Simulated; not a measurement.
# TiSi: energy against the total moment, part 3 of 4

Aim: map the energy of TiSi against its total spin moment, held by a constraint, beside free and non-magnetic runs and runs in a field. Methods of the runs shown: PAW.

DFT r²SCAN; a Materials Project cell. The steps go on from the part before.

## 9. Total moment held at 1.2 μB, PAW

Contents of input.yaml:

```yaml
crystal:
  lattice:
    - [1.816178, -2.117624, 0.0]
    - [1.816178, 2.117624, 0.0]
    - [0.0, 0.0, 3.803934]
  atoms:
    - { symbol: Ti, position: [0.5, 0.5, 0.0], spin: 1.2 }
    - { symbol: Si, position: [0.0, 0.0, 0.5] }
magnetization:
  spin_polarized: true
  initial_magnetization: 1.2
  spin_locking: { lock_magnetization: hard }
kpoints:
  mp_grid: { grid: [14, 14, 10] }
scf:
  occupations: { method: fermi_dirac, width: 0.05 }
  lower_state_search: "off"
hamiltonian:
  xc: r2scan
  pseudopotentials: { kind: paw }
output:
  forces: true
  stress: true
  eigenvalues: true
  write_density: true
  write_potential: true
  elf: true
  volumetric_format: npy
```

Started as:

```sh
dft run input.yaml --threads 1 --pin off --max-ram 3072MiB --backend cpu --events-out ev --progress --plain --runs-dir out
```

Log:

```text
Warning: This run holds its total moment fixed (magnetization.spin_locking.lock_magnetization: hard) and mixes its density by anderson or broyden (scf.mixing.algorithm, typed or taken by auto). Slabs with a fixed moment have converged under broyden above another state at the same moment, at the default mixing steps and at smaller ones, and under scf.lower_state_search: standard, light or off a state that such a mixer converges on is not tested for a lower one by that SCF's own steps. That does not show the result to be wrong. Run the deck again under scf.mixing.algorithm: msr1 (scf.max_iter of 400 or more; without the keys that msr1 refuses, which its refusal names) and compare the two as scf.mixing.restart in the input reference says. Such a run need not converge: where no other run does, the state stands unchecked
Warning: output.stress: scf.convergence.dr2_threshold = 1e-7 eV (the SCF's general default) is looser than the 2e-10 eV advised for a printed stress (1e-10 eV for each atom of the cell: 2). What an SCF threshold leaves in a stress goes as its square root, and in the free energy as the threshold itself, and one threshold admits the most on a small cell: of the crystals measured, under no hybrid functional and no lock of the moments, on runs that ended without the residual-converged pass, on stresses that held no estimate of that error, the worst erred by over 100 MPa in a component at 1e-7 eV an atom and by under 5 at 1e-10. Set scf.convergence.dr2_threshold to 2e-10 eV or tighter. The threshold is an SCF's pass mark: one that does not reach it within its budget of iterations ends unconverged, or closes short of it on a stop that the run arms, and scf.convergence.dr2_threshold's page says what that costs each kind of run
[... 10 set-up lines as earlier in the session ...]
Crystal: 2 atoms, lattice volume = 29.260 Å³
Basis set: ecut = 500 eV, 741 PW (Γ), exchange–correlation on 96×96×120 points (64 copies of the dense FFT grid, shifted against one another)
Bands: 13, of which v1, the nominal top of the filled ones, is band 8 counted from 1 (7 counted from 0)
[... 2 set-up lines as earlier in the session ...]
Magnetic group: BNS 65.481 (UNI 579), of the structure as read, at distance tolerance 3.1e-5 Å
k-points: 342 of 1960
[... 8 set-up lines as earlier in the session ...]
Starting moments: Σ|m| = 1.2 μB on 1 of 2 sites
[... 2 set-up lines as earlier in the session ...]
iter 1 solved again at ethr=2.82e-3 eV; its pass at ethr=3.10e-3 eV (dr2=4.51e-1 eV) is discarded
SCF iter   1: F=—  HF=-3144.035073 eV  |F-HF|=—  |Δ(HF+E_count)|=         —  Δρ=4.20e-2 (↑4.20e-2 ↓1.77e-2)  dr2=4.53e-1  dr2_τ=1.18e-2  dr2_m=1.64e-1  M=1.200 μB ∫|m|=1.200 μB  β_m=1.20  ethr=2.82e-3  ⟨swp⟩=1.0  Hψ=62582  notcnv=0
preconditioner: auto → none  [metal: Δε(μ)=0.001 eV  Ē_g=8.100 eV  σ=0.050 eV  W_gap=0.00  n_scr=6 (ndim 8)  ℏωp=19.4 eV  f_vac=0.000  D(μ)=1.49/eV (n_scr^D=16)  sad-step TF]
SCF iter   2: F=—  HF=-3144.211480 eV  |F-HF|=—  |Δ(HF+E_count)|=   1.76e-1  Δρ=1.63e-2 (↑1.40e-2 ↓1.63e-2)  dr2=2.27e-1  dr2_τ=7.54e-4  dr2_m=4.68e-3  M=1.200 μB ∫|m|=1.225 μB  β_m=1.20  ethr=2.82e-3  ⟨swp⟩=2.3  Hψ=15106  notcnv=0  κ⁻¹=1.0e0(r=1)
SCF iter   3: F=—  HF=-3144.213330 eV  |F-HF|=—  |Δ(HF+E_count)|=   1.85e-3  Δρ=8.03e-3 (↑8.03e-3 ↓7.93e-3)  dr2=6.37e-2  dr2_τ=3.72e-4  dr2_m=4.71e-5  M=1.200 μB ∫|m|=1.251 μB  β_m=1.20  ethr=1.42e-3  ⟨swp⟩=2.4  Hψ=16458  notcnv=0  defer=47  κ⁻¹=3.1e-1(r=2)
SCF iter   4: F=—  HF=-3144.216231 eV  |F-HF|=—  |Δ(HF+E_count)|=   2.90e-3  Δρ=4.44e-3 (↑4.44e-3 ↓4.17e-3)  dr2=1.35e-2  dr2_τ=1.01e-4  dr2_m=1.73e-4  M=1.200 μB ∫|m|=1.250 μB  β_m=1.20  ethr=3.98e-4  ⟨swp⟩=2.5  Hψ=14231  notcnv=0  defer=79  κ⁻¹=9.4e-2(r=3)
SCF iter   5: F=—  HF=-3144.220706 eV  |F-HF|=—  |Δ(HF+E_count)|=   4.48e-3  Δρ=2.18e-3 (↑1.84e-3 ↓2.18e-3)  dr2=2.20e-3  dr2_τ=4.54e-5  dr2_m=5.18e-5  M=1.200 μB ∫|m|=1.246 μB  β_m=1.20  ethr=8.46e-5  ⟨swp⟩=2.7  Hψ=15882  notcnv=0  defer=118  κ⁻¹=4.1e-3(r=4)
SCF iter   6: F=—  HF=-3144.222730 eV  |F-HF|=—  |Δ(HF+E_count)|=   2.02e-3  Δρ=4.90e-4 (↑4.90e-4 ↓4.54e-4)  dr2=1.17e-4  dr2_τ=1.86e-6  dr2_m=3.00e-6  M=1.200 μB ∫|m|=1.235 μB  β_m=1.20  ethr=1.38e-5  ⟨swp⟩=2.5  Hψ=17326  notcnv=0  defer=139  κ⁻¹=2.8e-4(r=5)
SCF iter   7: F=—  HF=-3144.222869 eV  |F-HF|=—  |Δ(HF+E_count)|=   1.39e-4  Δρ=2.31e-4 (↑2.31e-4 ↓2.22e-4)  dr2=2.55e-5  dr2_τ=4.25e-7  dr2_m=1.72e-7  M=1.200 μB ∫|m|=1.236 μB  β_m=1.20  ethr=7.33e-7  ⟨swp⟩=2.2  Hψ=11526  notcnv=0  defer=139  κ⁻¹=5.1e-5(r=6)
SCF iter   8: F=—  HF=-3144.222895 eV  |F-HF|=—  |Δ(HF+E_count)|=   2.61e-5  Δρ=7.52e-5 (↑5.82e-5 ↓7.52e-5)  dr2=2.21e-6  dr2_τ=3.38e-8  dr2_m=2.30e-7  M=1.200 μB ∫|m|=1.237 μB  β_m=1.20  ethr=1.60e-7  ⟨swp⟩=2.1  Hψ=11993  notcnv=0  defer=139  κ⁻¹=4.6e-6(r=7)
SCF iter   9: F=—  HF=-3144.222898 eV  |F-HF|=—  |Δ(HF+E_count)|=   2.92e-6  Δρ=3.11e-5 (↑2.24e-5 ↓3.11e-5)  dr2=3.23e-7  dr2_τ=5.21e-9  dr2_m=2.79e-8  M=1.200 μB ∫|m|=1.236 μB  β_m=1.20  ethr=1.38e-8  ⟨swp⟩=2.2  Hψ=12812  notcnv=0  defer=139  κ⁻¹=8.4e-7(r=8)
iter 10 did not close the SCF: its close was put off for a magnetic moment that had not settled (scf_convergence_deferred on its scf_iter line)
SCF iter  10: F=-3144.222899 eV  HF=-3144.222899 eV  |F-HF|=8.31e-8  |Δ(HF+E_count)|=   5.20e-7  Δρ=1.05e-5 (↑1.02e-5 ↓1.05e-5)  dr2=4.39e-8  dr2_τ=6.38e-10  dr2_m=2.06e-9  M=1.200 μB ∫|m|=1.236 μB  β_m=1.20  ethr=6.25e-10  ⟨swp⟩=9.1  Hψ=55773  notcnv=0  κ⁻¹=4.9e-7(r=8)
SCF iter  11: F=-3144.222899 eV  HF=-3144.222899 eV  |F-HF|=1.95e-8  |Δ(HF+E_count)|=   8.62e-8  Δρ=3.82e-6 (↑3.82e-6 ↓3.63e-6)  dr2=6.33e-9  dr2_τ=1.86e-10  dr2_m=5.89e-10  M=1.200 μB ∫|m|=1.236 μB  ethr=2.74e-10  ⟨swp⟩=5.0  Hψ=42449  notcnv=0
SCF 1 converged in 11 iterations: F = -3144.222899 eV  dr2 = 6.33e-9
this state was not tested for a lower state beside it, because the mixer in use, unlike msr1, does not test its closes by its own steps (another_mixer; see scf.mixing.algorithm and scf.lower_state_search)
SCF converged after 11 iterations
Magnetization: 1.2000 μB (8.6000 up, 7.4000 down)
Absolute magnetization: 1.2371 μB (∫|ρ↑−ρ↓|, with the PAW one-centre terms)
Spin contamination: 0.0141 ħ² per cell (⟨S²⟩ above its minimum at these occupations)
Per-site moments (μB) at R_I (Å): [(0.8407683338876561, 1.0848029274859814), (0.01735047598986739, 1.0848029274859814)]
Free energy (F): -3144.222899 eV
Harris-Foulkes:  -3144.222899 eV  (|F-HF|=1.95e-8)
Internal energy: -3144.209443 eV  (E = F + TS)
E sigma→0 (E₀):  -3144.216171 eV
Entropy (-TS):   -0.013456 eV (-6.728 meV/atom)
Fermi energy:    13.602737 (↑ 13.983031, ↓ 13.222443) eV
--- Per-component energies (eV) ---
  E_band       = -142.039411
  E_kinetic    = 317.613413
  E_local      = -956.431523  (includes V_loc(G=0)·N_el)
  E_nonlocal   = 32.806138
  E_hartree    = 411.303780
  E_xc         = -146.515469
  E_vxc        = -185.922340  (∫ρ·V_xc dr)
  E_paw        = -1577.118535  (= ΣΔE_a)
  E_vpaw       = -184.085663  (= ΣTr[D̂ρ^β])
  E_aug_tail   = 0.000099  (compensation charges beyond the density's cutoff)
  E_vtau       = 11.370960  (kinetic-family band-sum trace: ∫τ·v_τ [+ j·A + Jᵃ·Aᵃ] dr)
  E_ewald      = -1225.537457
  E_core_change = -0.329890  (= ΣΔE_core)
  E_smearing   = -0.013456  (= −TS)
  E_closure    = -0.000000  (closes the sum)
  Σ components = -3144.222899   (vs F -3144.222899, Δ=0.00e0)
--- Forces (eV/Å), atoms counted from 1 ---
  atom   1  Ti     0.00000000     0.00000000     0.00000000
  atom   2  Si     0.00000000     0.00000000     0.00000000
  max |Σ_I F_I| component: 0.00e0 eV/Å
--- Stress (GPa, compression-positive) ---
        2.403815       0.000000       0.000000
        0.000000       1.867014       0.000000
        0.000000       0.000000       0.170684
  P = ⅓ Tr σ = 1.4805 GPa (14.805 kbar)
--- Band table (eV; the first three rows and the last of 684) ---
  k-point 0 ↑: bands = ["-46.0976", "-21.3700", "-21.0497", "-21.0256", "0.8922", "10.4313", "11.3365", "11.3629", "14.8473", "15.5715", "16.2784", "18.8246", "19.7438"]
  k-point 1 ↑: bands = ["-46.0974", "-21.3744", "-21.0495", "-21.0254", "0.9952", "9.6667", "11.3613", "11.9520", "14.7091", "15.4983", "16.2875", "19.1057", "19.9159"]
  k-point 2 ↑: bands = ["-46.0969", "-21.3858", "-21.0490", "-21.0250", "1.2904", "8.5081", "11.4277", "12.6509", "14.4025", "15.3237", "16.3106", "19.8287", "20.3794"]
  k-point 341 ↓: bands = ["-44.9561", "-20.4964", "-20.4598", "-20.2557", "8.4464", "9.4769", "10.0902", "10.3153", "16.4551", "16.4937", "16.5551", "18.1422", "18.4623"]
```

Wall time 31 s (1 thread of Intel Xeon Platinum 8559C (Emerald Rapids), shared host); peak memory 0.68 GiB.

In short: total moment 1.20 μB; site moments Ti1 0.84, Si2 0.02 μB; pressure 1.48 GPa; no gap.

The fields are shown in the conventional cell of this run's space group, carried over from its grid by interpolation.

Density in a lattice plane of the grid's cell (edges 3.63 and 3.80 Å, at 0.000 of the third edge), which holds Ti and Si.

Ten even steps from '0' (0.03 e/Å³) to '9' (10.20 e/Å³):
```
0000000247898742000000
0000000135676531000000
0000000012333210000000
0000000000111000000000
0000000000000000000000
0000000000000000000000
0000000000000000000000
0000000000000000000000
0000000000000000000000
0000000000000000000000
0000000000000000000000
0000000000000000000000
0000000000000000000000
0000000000000000000000
0000000000000000000000
0000000000111000000000
0000000012333210000000
0000000135676531000000
0000000247898742000000
0000000257999752000000
```
Columns run along the first of these edges and rows up along the second, over one cell in 22 and 20 even steps from the bottom left corner. Atoms in the plane (fractional): Ti at (0.50, 0.00), Si at (0.00, 0.50).

ELF in the same plane.

Values, 12 rows by 12 columns:
```
0.51 0.40 0.15 0.15 0.54 0.54 0.33 0.54 0.54 0.15 0.15 0.40
0.72 0.65 0.42 0.17 0.29 0.55 0.61 0.55 0.29 0.17 0.42 0.65
0.82 0.80 0.71 0.41 0.15 0.14 0.18 0.14 0.15 0.41 0.71 0.80
0.60 0.65 0.73 0.65 0.41 0.19 0.12 0.19 0.41 0.65 0.73 0.65
0.34 0.34 0.57 0.69 0.58 0.36 0.26 0.36 0.58 0.69 0.57 0.34
0.64 0.33 0.45 0.67 0.61 0.42 0.32 0.42 0.61 0.67 0.45 0.33
0.34 0.34 0.57 0.69 0.58 0.36 0.26 0.36 0.58 0.69 0.57 0.34
0.60 0.65 0.73 0.65 0.41 0.19 0.12 0.19 0.41 0.65 0.73 0.65
0.82 0.80 0.71 0.41 0.15 0.14 0.18 0.14 0.15 0.41 0.71 0.80
0.72 0.65 0.42 0.17 0.29 0.55 0.61 0.55 0.29 0.17 0.42 0.65
0.51 0.40 0.15 0.15 0.54 0.54 0.33 0.54 0.54 0.15 0.15 0.40
0.39 0.28 0.08 0.18 0.58 0.28 0.00 0.28 0.58 0.18 0.08 0.28
```
Columns run along the first of these edges and rows up along the second, over one cell in 12 and 12 even steps from the bottom left corner. Atoms in the plane (fractional): Ti at (0.50, 0.00), Si at (0.00, 0.50).

Both are smooth fields of the valence electrons: close to the nuclei they are not physical.

Spin density (up less down) in a lattice plane of the grid's cell (edges 3.63 and 3.80 Å, at 0.000 of the third edge), which holds Ti and Si.

Ten even steps from ' ' (-0.01 e/Å³) to '@' (0.74 e/Å³):
```
              ..::++##%%##++::..            
                ::--++**++--::              
                ..::------::..              
                ......::......              
                    ......                  
                                            
                                            
                                            
                                            
                                            
                                            
                                            
                                            
                                            
                    ......                  
                ......::......              
                ..::------::..              
                ::--++**++--::              
              ..::++##%%##++::..            
              ..--**%%@@%%**--..            
```
Columns run along the first of these edges and rows up along the second, over one cell in 22 and 20 even steps from the bottom left corner. Atoms in the plane (fractional): Ti at (0.50, 0.00), Si at (0.00, 0.50).

Outside the cores ELF peaks at 0.82 beside Si, off the lines to its neighbours, 1.0 Å from Si.

## 10. Total moment held at 1.6 μB, PAW

input.yaml: that of step 9 with these lines changed.

```diff
@@ -6,3 +6,3 @@
   atoms:
-    - { symbol: Ti, position: [0.5, 0.5, 0.0], spin: 1.2 }
+    - { symbol: Ti, position: [0.5, 0.5, 0.0], spin: 1.6 }
     - { symbol: Si, position: [0.0, 0.0, 0.5] }
@@ -10,3 +10,3 @@
   spin_polarized: true
-  initial_magnetization: 1.2
+  initial_magnetization: 1.6
   spin_locking: { lock_magnetization: hard }
@@ -24,5 +24 @@
   eigenvalues: true
-  write_density: true
-  write_potential: true
-  elf: true
-  volumetric_format: npy
```

Started as:

```sh
dft run input.yaml --threads 1 --pin off --max-ram 3072MiB --backend cpu --events-out ev --progress --plain --runs-dir out
```

Log:

```text
Warning: This run holds its total moment fixed (magnetization.spin_locking.lock_magnetization: hard) and mixes its density by anderson or broyden (scf.mixing.algorithm, typed or taken by auto). Slabs with a fixed moment have converged under broyden above another state at the same moment, at the default mixing steps and at smaller ones, and under scf.lower_state_search: standard, light or off a state that such a mixer converges on is not tested for a lower one by that SCF's own steps. That does not show the result to be wrong. Run the deck again under scf.mixing.algorithm: msr1 (scf.max_iter of 400 or more; without the keys that msr1 refuses, which its refusal names) and compare the two as scf.mixing.restart in the input reference says. Such a run need not converge: where no other run does, the state stands unchecked
Warning: output.stress: scf.convergence.dr2_threshold = 1e-7 eV (the SCF's general default) is looser than the 2e-10 eV advised for a printed stress (1e-10 eV for each atom of the cell: 2). What an SCF threshold leaves in a stress goes as its square root, and in the free energy as the threshold itself, and one threshold admits the most on a small cell: of the crystals measured, under no hybrid functional and no lock of the moments, on runs that ended without the residual-converged pass, on stresses that held no estimate of that error, the worst erred by over 100 MPa in a component at 1e-7 eV an atom and by under 5 at 1e-10. Set scf.convergence.dr2_threshold to 2e-10 eV or tighter. The threshold is an SCF's pass mark: one that does not reach it within its budget of iterations ends unconverged, or closes short of it on a stop that the run arms, and scf.convergence.dr2_threshold's page says what that costs each kind of run
[... 10 set-up lines as earlier in the session ...]
Crystal: 2 atoms, lattice volume = 29.260 Å³
Basis set: ecut = 500 eV, 741 PW (Γ), exchange–correlation on 96×96×120 points (64 copies of the dense FFT grid, shifted against one another)
Bands: 13, of which v1, the nominal top of the filled ones, is band 8 counted from 1 (7 counted from 0)
[... 2 set-up lines as earlier in the session ...]
Magnetic group: BNS 65.481 (UNI 579), of the structure as read, at distance tolerance 3.1e-5 Å
k-points: 342 of 1960
[... 8 set-up lines as earlier in the session ...]
Starting moments: Σ|m| = 1.6 μB on 1 of 2 sites
[... 2 set-up lines as earlier in the session ...]
iter 1 solved again at ethr=2.13e-3 eV; its pass at ethr=3.10e-3 eV (dr2=3.41e-1 eV) is discarded
SCF iter   1: F=—  HF=-3143.708207 eV  |F-HF|=—  |Δ(HF+E_count)|=         —  Δρ=4.59e-2 (↑4.59e-2 ↓2.52e-2)  dr2=3.42e-1  dr2_τ=1.67e-2  dr2_m=2.81e-1  M=1.600 μB ∫|m|=1.600 μB  β_m=1.20  ethr=2.13e-3  ⟨swp⟩=1.0  Hψ=62628  notcnv=0
preconditioner: auto → none  [metal: Δε(μ)=0.019 eV  Ē_g=6.993 eV  σ=0.050 eV  W_gap=0.10  n_scr=6 (ndim 8)  ℏωp=19.4 eV  f_vac=0.000  D(μ)=1.41/eV (n_scr^D=14)  sad-step TF]
SCF iter   2: F=—  HF=-3144.021652 eV  |F-HF|=—  |Δ(HF+E_count)|=   3.13e-1  Δρ=1.58e-2 (↑1.29e-2 ↓1.58e-2)  dr2=1.94e-1  dr2_τ=7.67e-4  dr2_m=6.39e-3  M=1.600 μB ∫|m|=1.627 μB  β_m=1.20  ethr=2.13e-3  ⟨swp⟩=2.3  Hψ=16786  notcnv=0  κ⁻¹=1.0e0(r=1)
SCF iter   3: F=—  HF=-3144.040871 eV  |F-HF|=—  |Δ(HF+E_count)|=   1.92e-2  Δρ=8.02e-3 (↑8.02e-3 ↓7.94e-3)  dr2=6.28e-2  dr2_τ=3.61e-4  dr2_m=1.97e-4  M=1.600 μB ∫|m|=1.652 μB  β_m=1.20  ethr=1.21e-3  ⟨swp⟩=2.4  Hψ=16508  notcnv=0  defer=68  κ⁻¹=1.8e-1(r=2)
SCF iter   4: F=—  HF=-3144.047199 eV  |F-HF|=—  |Δ(HF+E_count)|=   6.33e-3  Δρ=4.51e-3 (↑4.51e-3 ↓4.14e-3)  dr2=1.31e-2  dr2_τ=9.90e-5  dr2_m=3.98e-4  M=1.600 μB ∫|m|=1.652 μB  β_m=1.20  ethr=3.92e-4  ⟨swp⟩=2.5  Hψ=13849  notcnv=0  defer=89  κ⁻¹=5.7e-2(r=3)
SCF iter   5: F=—  HF=-3144.052802 eV  |F-HF|=—  |Δ(HF+E_count)|=   5.60e-3  Δρ=2.02e-3 (↑1.71e-3 ↓2.02e-3)  dr2=1.98e-3  dr2_τ=4.08e-5  dr2_m=5.93e-5  M=1.600 μB ∫|m|=1.646 μB  β_m=1.20  ethr=8.22e-5  ⟨swp⟩=2.8  Hψ=16159  notcnv=0  defer=132  κ⁻¹=3.2e-3(r=4)
SCF iter   6: F=—  HF=-3144.055026 eV  |F-HF|=—  |Δ(HF+E_count)|=   2.22e-3  Δρ=5.10e-4 (↑5.10e-4 ↓4.53e-4)  dr2=1.29e-4  dr2_τ=2.49e-6  dr2_m=4.29e-6  M=1.600 μB ∫|m|=1.637 μB  β_m=1.20  ethr=1.24e-5  ⟨swp⟩=2.5  Hψ=17240  notcnv=0  defer=149  κ⁻¹=2.5e-4(r=5)
SCF iter   7: F=—  HF=-3144.055245 eV  |F-HF|=—  |Δ(HF+E_count)|=   2.20e-4  Δρ=1.89e-4 (↑1.89e-4 ↓1.80e-4)  dr2=1.62e-5  dr2_τ=2.97e-7  dr2_m=4.21e-7  M=1.600 μB ∫|m|=1.637 μB  β_m=1.20  ethr=8.07e-7  ⟨swp⟩=2.1  Hψ=12099  notcnv=0  defer=149  κ⁻¹=3.8e-5(r=6)
SCF iter   8: F=—  HF=-3144.055273 eV  |F-HF|=—  |Δ(HF+E_count)|=   2.82e-5  Δρ=7.35e-5 (↑6.43e-5 ↓7.35e-5)  dr2=2.33e-6  dr2_τ=3.57e-8  dr2_m=1.21e-7  M=1.600 μB ∫|m|=1.638 μB  β_m=1.20  ethr=1.01e-7  ⟨swp⟩=2.2  Hψ=12348  notcnv=0  defer=149  κ⁻¹=4.1e-6(r=7)
SCF iter   9: F=—  HF=-3144.055277 eV  |F-HF|=—  |Δ(HF+E_count)|=   3.64e-6  Δρ=2.91e-5 (↑2.27e-5 ↓2.91e-5)  dr2=2.61e-7  dr2_τ=3.97e-9  dr2_m=2.01e-8  M=1.600 μB ∫|m|=1.638 μB  β_m=1.20  ethr=1.45e-8  ⟨swp⟩=2.3  Hψ=13204  notcnv=0  defer=149  κ⁻¹=7.7e-7(r=8)
SCF iter  10: F=-3144.055278 eV  HF=-3144.055278 eV  |F-HF|=6.36e-8  |Δ(HF+E_count)|=   5.41e-7  Δρ=1.14e-5 (↑1.13e-5 ↓1.14e-5)  dr2=4.89e-8  dr2_τ=5.81e-10  dr2_m=1.04e-9  M=1.600 μB ∫|m|=1.638 μB  ethr=6.25e-10  ⟨swp⟩=5.7  Hψ=38013  notcnv=0
SCF 1 converged in 10 iterations: F = -3144.055278 eV  dr2 = 4.89e-8
this state was not tested for a lower state beside it, because the mixer in use, unlike msr1, does not test its closes by its own steps (another_mixer; see scf.mixing.algorithm and scf.lower_state_search)
SCF converged after 10 iterations
Magnetization: 1.6000 μB (8.8000 up, 7.2000 down)
Absolute magnetization: 1.6387 μB (∫|ρ↑−ρ↓|, with the PAW one-centre terms)
Spin contamination: 0.0190 ħ² per cell (⟨S²⟩ above its minimum at these occupations)
Per-site moments (μB) at R_I (Å): [(1.1141983495890144, 1.0848029274859814), (0.029859856789670625, 1.0848029274859814)]
Free energy (F): -3144.055278 eV
Harris-Foulkes:  -3144.055278 eV  (|F-HF|=6.36e-8)
Internal energy: -3144.045232 eV  (E = F + TS)
E sigma→0 (E₀):  -3144.050255 eV
Entropy (-TS):   -0.010046 eV (-5.023 meV/atom)
Fermi energy:    13.677023 (↑ 14.162674, ↓ 13.191371) eV
--- Per-component energies (eV) ---
  E_band       = -141.043956
  E_kinetic    = 318.215487
  E_local      = -957.931622  (includes V_loc(G=0)·N_el)
  E_nonlocal   = 33.342406
  E_hartree    = 412.335779
  E_xc         = -146.669659
  E_vxc        = -186.176940  (∫ρ·V_xc dr)
  E_paw        = -1577.470375  (= ΣΔE_a)
  E_vpaw       = -184.591537  (= ΣTr[D̂ρ^β])
  E_aug_tail   = 0.000099  (compensation charges beyond the density's cutoff)
  E_vtau       = 11.426706  (kinetic-family band-sum trace: ∫τ·v_τ [+ j·A + Jᵃ·Aᵃ] dr)
  E_ewald      = -1225.537457
  E_core_change = -0.329890  (= ΣΔE_core)
  E_smearing   = -0.010046  (= −TS)
  E_closure    = 0.000000  (closes the sum)
  Σ components = -3144.055278   (vs F -3144.055278, Δ=0.00e0)
--- Forces (eV/Å), atoms counted from 1 ---
  atom   1  Ti     0.00000000     0.00000000     0.00000000
  atom   2  Si     0.00000000     0.00000000     0.00000000
  max |Σ_I F_I| component: 0.00e0 eV/Å
--- Stress (GPa, compression-positive) ---
        4.866859       0.000000       0.000000
        0.000000       3.221055       0.000000
        0.000000       0.000000       3.228959
  P = ⅓ Tr σ = 3.7723 GPa (37.723 kbar)
--- Band table (eV; the first three rows and the last of 684) ---
  k-point 0 ↑: bands = ["-46.1524", "-21.3846", "-21.1289", "-21.1275", "0.8643", "10.2989", "11.1548", "11.3281", "14.7929", "15.5396", "16.1645", "18.7879", "19.7292"]
  k-point 1 ↑: bands = ["-46.1522", "-21.3890", "-21.1287", "-21.1273", "0.9683", "9.5677", "11.1791", "11.8799", "14.6549", "15.4667", "16.1741", "19.0693", "19.9017"]
  k-point 2 ↑: bands = ["-46.1517", "-21.4006", "-21.1282", "-21.1269", "1.2666", "8.4200", "11.2439", "12.5579", "14.3485", "15.2927", "16.1983", "19.7940", "20.3672"]
  k-point 341 ↓: bands = ["-44.6774", "-20.2277", "-20.2035", "-19.9428", "8.5122", "9.5250", "10.2088", "10.3361", "16.6152", "16.7770", "16.7845", "18.3204", "18.7817"]
```

It took 23 s on 1 thread of Intel Xeon Platinum 8559C (Emerald Rapids), shared host; peak memory 0.68 GiB.

In short: total moment 1.60 μB; site moments Ti1 1.11, Si2 0.03 μB; pressure 3.77 GPa; no gap.

(Continued in part 4 of 4.)
